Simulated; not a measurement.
# MgO: rattled cells, part 2 of 2

The task, for MgO: compute energies and forces of randomly disturbed cells.

DFT PBE, scalar-relativistic, plane waves, PAW. The steps go on from the part before.

## 7. rms move = 0.172 Å

The COD cell was measured well above room temperature, so it is larger than a cold one.

Input file input.yaml:

```yaml
crystal:
  lattice:
    - [4.2187221516, 0.0199079339, 0.0217535582]
    - [-0.0199079339, -4.2890360195, -0.0141841531]
    - [-0.0217535582, -0.0141841531, -4.2719407488]
  atoms:
    - { symbol: Mg, position: [-0.0206728908, 0.0239875701, 0.0393104539] }
    - { symbol: Mg, position: [0.5195468752, 0.4887017075, -0.0352018322] }
    - { symbol: Mg, position: [0.4801077055, 0.0283927506, 0.4903372695] }
    - { symbol: Mg, position: [-0.0035435698, 0.4875772098, 0.5306820916] }
    - { symbol: O, position: [0.5001291916, -0.0187656433, -0.0092717956] }
    - { symbol: O, position: [0.0062338197, 0.4633615822, -0.0347175583] }
    - { symbol: O, position: [0.0263325495, -0.016484095, 0.4961842608] }
    - { symbol: O, position: [0.491866319, 0.5432289183, 0.5226771102] }
basis:
  ecutwfc: 420
kpoints:
  mp_grid: { grid: [6, 6, 6] }
hamiltonian:
  xc: pbe
scf:
  occupations: { method: gaussian, width: 0.05 }
output:
  forces: true
  stress: true
  eigenvalues: true
```

Launch:

```console
$ dft run input.yaml --threads 1 --pin off --max-ram 2560MiB --backend cpu --events-out ev --progress --plain --runs-dir out
```

What it wrote, cut to the lines that bear on the results:

```text
Warning: RAYON_NUM_THREADS=1 ignored (pool sized by the plan → 1); use --threads N
[...]
Pseudopotentials: kind: paw
Pseudopotential: Mg, paw, valence charge 10, recommended cutoff 420 eV (normal), Mg.paw
Pseudopotential: O, paw, valence charge 6, recommended cutoff 420 eV (normal), O.paw
Functional definition: PBE
[...]
Crystal: 8 atoms, lattice volume = 77.293 Å³
Basis set: ecut = 420 eV, 1507 PW (Γ), exchange–correlation on 60×60×60 points (8 copies of the dense FFT grid, shifted against one another)
Bands: 40, of which v1, the nominal top of the filled ones, is band 32 counted from 1 (31 counted from 0)
Symmetry: 1 space group operations
Space group: P1 (ITA 1), of the structure as read, at distance tolerance 4.3e-5 Å
k-points: 112 of 216 (time reversal used)
[...]
SCF iter   6: F=-9975.141512 eV  HF=-9975.141512 eV  |F-HF|=8.26e-10  |Δ(HF+E_count)|=   1.46e-7  Δρ=5.78e-6  dr2=2.17e-8  ethr=1.56e-10  ⟨swp⟩=6.8  Hψ=17326  notcnv=0
[...]
SCF converged after 6 iterations
Free energy (F): -9975.141512 eV
[...]
E sigma→0 (E₀):  -9975.141512 eV
Fermi energy:    9.791863 eV
[...]
--- Forces (eV/Å), atoms counted from 1 ---
  atom   1  Mg     0.87986522     1.92017975     1.36770927
  atom   2  Mg    -0.91219173    -0.80039014    -1.67280123
  atom   3  Mg     0.97695513     1.13706054    -0.36797029
  atom   4  Mg     0.31309247    -1.04108108     1.91141653
  atom   5  O      0.16920379    -1.10479944    -0.60256201
  atom   6  O     -0.24251066    -1.10143932    -2.46128522
  atom   7  O     -1.85965479    -0.96396250    -0.15724954
  atom   8  O      0.67520603     1.95436682     1.98270071
[...]
--- Stress (GPa, compression-positive) ---
        6.444759      -0.995125      -1.415908
       -0.995125       2.245692      -1.402027
       -1.415906      -1.402028      12.878078
  P = ⅓ Tr σ = 7.1895 GPa (71.895 kbar)
--- Band table (eV; the first three rows and the last of 112) ---
[...]
```

Run time: 43 s. Hardware: 1 thread of Arm Neoverse N1, shared host; peak memory 0.45 GiB.

## 8. At rms move = 0.148 Å

Input file input.yaml:

```yaml
crystal:
  lattice:
    - [4.5342029668, 0.2981481827, -0.2741965486]
    - [-0.2981481827, -4.0160505334, -0.0363671691]
    - [0.2741965486, -0.0363671691, -4.3174840405]
  atoms:
    - { symbol: Mg, position: [-0.0109575438, 0.0139780631, -0.0119318714] }
    - { symbol: Mg, position: [0.5423951508, 0.4869552909, 0.0011997026] }
    - { symbol: Mg, position: [0.4949130573, 0.0221381625, 0.5214038235] }
    - { symbol: Mg, position: [0.0107379445, 0.5048045936, 0.4852425069] }
    - { symbol: O, position: [0.4614649974, 0.0070211218, -0.0156744958] }
    - { symbol: O, position: [-0.015226725, 0.4725528306, -0.0007036184] }
    - { symbol: O, position: [0.037927881, -0.0111335996, 0.4886352039] }
    - { symbol: O, position: [0.4787452377, 0.5036835371, 0.5318287488] }
basis:
  ecutwfc: 420
kpoints:
  mp_grid: { grid: [6, 6, 6] }
hamiltonian:
  xc: pbe
scf:
  occupations: { method: gaussian, width: 0.05 }
output:
  forces: true
  stress: true
  eigenvalues: true
```

Launch:

```console
$ dft run input.yaml --threads 1 --pin off --max-ram 2560MiB --backend cpu --events-out ev --progress --plain --runs-dir out
```

What it wrote, cut to the lines that bear on the results:

```text
Warning: RAYON_NUM_THREADS=1 ignored (pool sized by the plan → 1); use --threads N
[...]
[... 4 set-up lines as earlier in the session ...]
[...]
Crystal: 8 atoms, lattice volume = 77.922 Å³
Basis set: ecut = 420 eV, 1535 PW (Γ), exchange–correlation on 64×54×60 points (8 copies of the dense FFT grid, shifted against one another)
Bands: 40, of which v1, the nominal top of the filled ones, is band 32 counted from 1 (31 counted from 0)
[... 2 set-up lines as earlier in the session ...]
k-points: 112 of 216 (time reversal used)
[...]
SCF iter   6: F=-9974.333903 eV  HF=-9974.333903 eV  |F-HF|=1.05e-8  |Δ(HF+E_count)|=   1.29e-7  Δρ=9.61e-6  dr2=6.70e-8  ethr=1.56e-10  ⟨swp⟩=6.2  Hψ=18842  notcnv=0
[...]
SCF converged after 6 iterations
Free energy (F): -9974.333903 eV
[...]
E sigma→0 (E₀):  -9974.333903 eV
Fermi energy:    9.824214 eV
[...]
--- Forces (eV/Å), atoms counted from 1 ---
  atom   1  Mg     1.11645821     1.75143484    -0.07473595
  atom   2  Mg    -1.40114006    -1.05336026    -0.20072392
  atom   3  Mg    -0.49245236     1.23947326     0.60166919
  atom   4  Mg     0.56545247     0.49678812    -0.11247073
  atom   5  O      1.37208085     1.12655652    -0.86404642
  atom   6  O     -0.69766526    -2.09697816    -0.22327379
  atom   7  O     -1.65507912    -0.76041514    -0.36620687
  atom   8  O      1.19234117    -0.70347407     1.23973088
[...]
--- Stress (GPa, compression-positive) ---
        0.930551     -16.840367      11.996318
      -16.840367      18.313156       2.043241
       11.996318       2.043241      -0.074030
  P = ⅓ Tr σ = 6.3899 GPa (63.899 kbar)
--- Band table (eV; the first three rows and the last of 112) ---
[...]
```

Wall time 45 s (1 thread of Arm Neoverse N1, shared host); peak memory 0.45 GiB.

## 9. rms move = 0.446 Å

Input file input.yaml:

```yaml
crystal:
  lattice:
    - [4.3029916902, 0.0051523547, 0.0588301448]
    - [-0.0051523547, -4.3554934806, -0.0898234879]
    - [-0.0588301448, -0.0898234879, -4.2787236624]
  atoms:
    - { symbol: Mg, position: [-0.0746496417, -0.0211976563, -0.0507527523] }
    - { symbol: Mg, position: [0.5605143054, 0.5347985125, 0.037436182] }
    - { symbol: Mg, position: [0.5060272118, 0.0970829622, 0.4879792699] }
    - { symbol: Mg, position: [0.0198599724, 0.5316436955, 0.5137059619] }
    - { symbol: O, position: [0.432939672, -1.53297e-05, 0.0075767645] }
    - { symbol: O, position: [0.0360102578, 0.4706832709, 0.0245063221] }
    - { symbol: O, position: [-0.1066782924, -0.1038980156, 0.3998558308] }
    - { symbol: O, position: [0.6259765147, 0.4909025605, 0.5796924211] }
basis:
  ecutwfc: 420
kpoints:
  mp_grid: { grid: [6, 6, 6] }
hamiltonian:
  xc: pbe
scf:
  occupations: { method: gaussian, width: 0.05 }
output:
  forces: true
  stress: true
  eigenvalues: true
```

Launch:

```console
$ dft run input.yaml --threads 1 --pin off --max-ram 2560MiB --backend cpu --events-out ev --progress --plain --runs-dir out
```

What it wrote, cut to the lines that bear on the results:

```text
[...]
SCF converged after 6 iterations
Free energy (F): -9970.577890 eV
[...]
E sigma→0 (E₀):  -9970.577890 eV
Fermi energy:    9.294090 eV
[...]
--- Forces (eV/Å), atoms counted from 1 ---
  atom   1  Mg     2.17732625    -0.97580549    -0.86432860
  atom   2  Mg    -1.70851245     0.37304770     0.15641164
  atom   3  Mg    -1.16211567     2.99139032     0.31250806
  atom   4  Mg     4.16782616     2.54853723    -0.06587519
  atom   5  O      1.07966240     0.01469680     1.13616057
  atom   6  O      0.05735436    -0.10929366     0.50273377
  atom   7  O      1.77133406    -6.17538021    -1.39685477
  atom   8  O     -6.38294687     1.33279095     0.21926558
[...]
--- Stress (GPa, compression-positive) ---
       17.895960      -2.998882       4.657229
       -2.998878      31.419143     -11.870730
        4.657230     -11.870731      -1.351789
  P = ⅓ Tr σ = 15.9878 GPa (159.878 kbar)
--- Band table (eV; the first three rows and the last of 112) ---
[...]
```

Wall time 44 s (1 thread of Arm Neoverse N1, shared host); peak memory 0.46 GiB.

## 10. Changing settings: occupations.method tetrahedron_uncorrected, dr2_threshold 1.0e-08, width left out

Changes to input.yaml since step 9:

```diff
@@ -21,6 +21,7 @@
 scf:
-  occupations: { method: gaussian, width: 0.05 }
+  occupations: { method: tetrahedron_uncorrected }
+  convergence: { dr2_threshold: 1.0e-08 }
 output:
   forces: true
+  eigenvalues: true
   stress: true
-  eigenvalues: true
```

Launch:

```console
$ dft run input.yaml --threads 1 --pin off --max-ram 2560MiB --backend cpu --events-out ev --progress --plain --runs-dir out
```

What it wrote, cut to the lines that bear on the results:

```text
Warning: output.stress: scf.convergence.dr2_threshold = 1e-8 eV is looser than the 8e-10 eV advised for a printed stress (1e-10 eV for each atom of the cell: 8). What an SCF threshold leaves in a stress goes as its square root, and in the free energy as the threshold itself, and one [...]
Warning: RAYON_NUM_THREADS=1 ignored (pool sized by the plan → 1); use --threads N
[...]
[... 4 set-up lines as earlier in the session ...]
[...]
Crystal: 8 atoms, lattice volume = 80.140 Å³
Basis set: ecut = 420 eV, 1563 PW (Γ), exchange–correlation on 60×60×60 points (8 copies of the dense FFT grid, shifted against one another)
Bands: 40, of which v1, the nominal top of the filled ones, is band 32 counted from 1 (31 counted from 0)
[... 2 set-up lines as earlier in the session ...]
[...]
SCF iter   1: F=—  HF=-9970.578987 eV  |F-HF|=—  |Δ(HF+E_count)|=         —  Δρ=2.89e-3  dr2=5.09e-3  ethr=1.77e-3  ⟨swp⟩=6.4  Hψ=19361  notcnv=0
[...]
SCF iter   8: F=-9970.577890 eV  HF=-9970.577890 eV  |F-HF|=4.82e-9  |Δ(HF+E_count)|=  3.31e-10  Δρ=3.24e-6  dr2=7.08e-9  ethr=1.56e-11  ⟨swp⟩=6.2  Hψ=16968  notcnv=0
[...]
SCF converged after 8 iterations
Free energy (F): -9970.577890 eV
[...]
E sigma→0 (E₀):  -9970.577890 eV
Fermi energy:    8.295327 eV
[...]
--- Forces (eV/Å), atoms counted from 1 ---
  atom   1  Mg     2.17731827    -0.97580229    -0.86433407
  atom   2  Mg    -1.70850231     0.37304692     0.15639245
  atom   3  Mg    -1.16208845     2.99137975     0.31251902
  atom   4  Mg     4.16787317     2.54856378    -0.06586370
  atom   5  O      1.07967267     0.01469931     1.13616167
  atom   6  O      0.05734118    -0.10930234     0.50273418
  atom   7  O      1.77133575    -6.17537615    -1.39685802
  atom   8  O     -6.38294330     1.33278663     0.21926426
[...]
--- Stress (GPa, compression-positive) ---
       17.895921      -2.998903       4.657287
       -2.998899      31.419127     -11.870743
        4.657288     -11.870744      -1.351889
  P = ⅓ Tr σ = 15.9877 GPa (159.877 kbar)
--- Band table (eV; the first three rows and the last of 112) ---
[...]
```

Wall time 52 s (1 thread of Arm Neoverse N1, shared host); peak memory 0.46 GiB.

| run | ending | energy change | pressure (GPa) | gap (eV) | force (eV/Å) | cycles | time |
| --- | --- | --- | --- | --- | --- | --- | --- |
| step 9 | converged | 0 | 16.0 | 2.00 | 6.57 | 6 | 44 s |
| variant | converged | 0.0 meV/atom (σ→0) | 16.0 | 2.00 | 6.57 | 8 | 52 s |

The changed input (smearing and convergence setting) leaves the energy the same to the digits printed. Cost: 8 SCF cycles against 6.

## 11. All points together

All points in order; energies are free energies above the reference cell:

| rms move (Å) | ΔE (meV/atom) | largest force (eV/Å) | shortest distance (Å) | pressure (GPa) | gap on the mesh (eV) |
| --- | --- | --- | --- | --- | --- |
| 0.000 | 0.0 | 0.00 | 2.13 | 0.0 | 4.46 |
| 0.148 | 277.8 | 2.22 | 1.85 | 6.4 | 3.19 |
| 0.172 | 176.8 | 2.86 | 1.86 | 7.2 | 4.21 |
| 0.188 | 668.3 | 9.80 | 1.60 | 49.4 | 4.19 |
| 0.378 | 896.2 | 9.29 | 1.68 | 36.4 | 3.07 |
| 0.446 | 747.3 | 6.57 | 1.73 | 16.0 | 2.00 |

## 12. What came out

What follows sums up all 2 parts.

```
                                                                                                            quantity                                     value
                                                                                                      costliest cell  896.2 meV/atom at an rms move of 0.378 Å
                                                                  step 5, run with n_extra_bands 16 (against step 4)                              0.0 meV/atom
step 10, run with occupations.method tetrahedron_uncorrected, dr2_threshold 1.0e-08, width left out (against step 9)                              0.0 meV/atom
```

In words: The cost runs from 176.8 to 896.2 meV/atom. Energy over the square of the rms move lies between 3.8 and 18.9 eV/Å² per atom; a harmonic solid under isotropic random moves would keep it roughly constant, while strain and close contacts change it. The gap on the mesh stays between 2.00 and 4.46 eV.
